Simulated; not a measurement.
# CSe2: the effect of target pressure

The system is CSe2.

```
Se C
1.0
     3.56977   -2.99478    0.00000
     3.56977    2.99478    0.00000
     0.00000    0.00000    9.46265
Se C
4 2
Direct
  0.21242 0.78758 0.87938
  0.78758 0.21242 0.12061
  0.28758 0.71242 0.37938
  0.71242 0.28758 0.62062
  0.00000 0.00000 0.00000
  0.50000 0.50000 0.50000
```

The cell comes from a database or a generator and needn't be the stable form of this composition.

Alike in all runs:

- Program: an electronic-structure code
- Task: relaxation of cell and atoms
- Functional: r2SCAN
- Potentials or basis: built-in PAW
- Cutoff: 500 eV (not typed: the program's choice for these potentials)
- k mesh: 6 × 6 × 3
- Occupations: fermi-dirac, width 0.05 eV
- Spin: no spin polarisation

Each run relaxes the cell or the atoms first.

| target pressure | relaxed volume (Å³/atom) | gap on the mesh (eV) |
| --- | --- | --- |
| 0 GPa | 31.45 | 2.41 |
| 2 GPa | 25.44 | 1.68 |
| 5 GPa | 22.22 | 1.21 |
| 10 GPa | 19.51 | 0.57 |
| 20 GPa | ? | ? |
| 30 GPa | 14.49 | none |

Q: What does the run with target pressure 20 GPa give?

A: Relaxed volume 16.37 Å³/atom; gap on the mesh none.

Worked out: A parabola through the other rows of the relaxed volume, of slope -0.19 Å³/atom per GPa there, gives 13.31 Å³/atom, against the run's 16.37.

Caveats: the plane-wave basis is chosen anew once the cell has moved, so the energies of steps on either side of that aren't comparable; the PAW data sets come from PBE, with cores solved anew for the run's functional, which leaves a small shift of forces and pressure; the volume moved by over 15 % (some runs); odd divisions of the mesh miss points on the zone boundary, where band edges often lie, so the gap on the mesh can be too wide (some runs).

A k mesh can miss the band edges.

A gap of «none» marks a metal or a gap under the smearing width.

Cost: 6 timed runs behind this (r2SCAN cell relaxation; inputs of 6 atoms) took 1.8 to 3.1 min of wall time each (median 2.7 min), on 2 threads of Arm Neoverse V1. Launch command: `dft run input.yaml --threads 2 --pin off --max-ram 5632MiB --backend cpu --events-out ev --progress --plain --runs-dir out`. The hosts were shared with other jobs. The program was a development build.
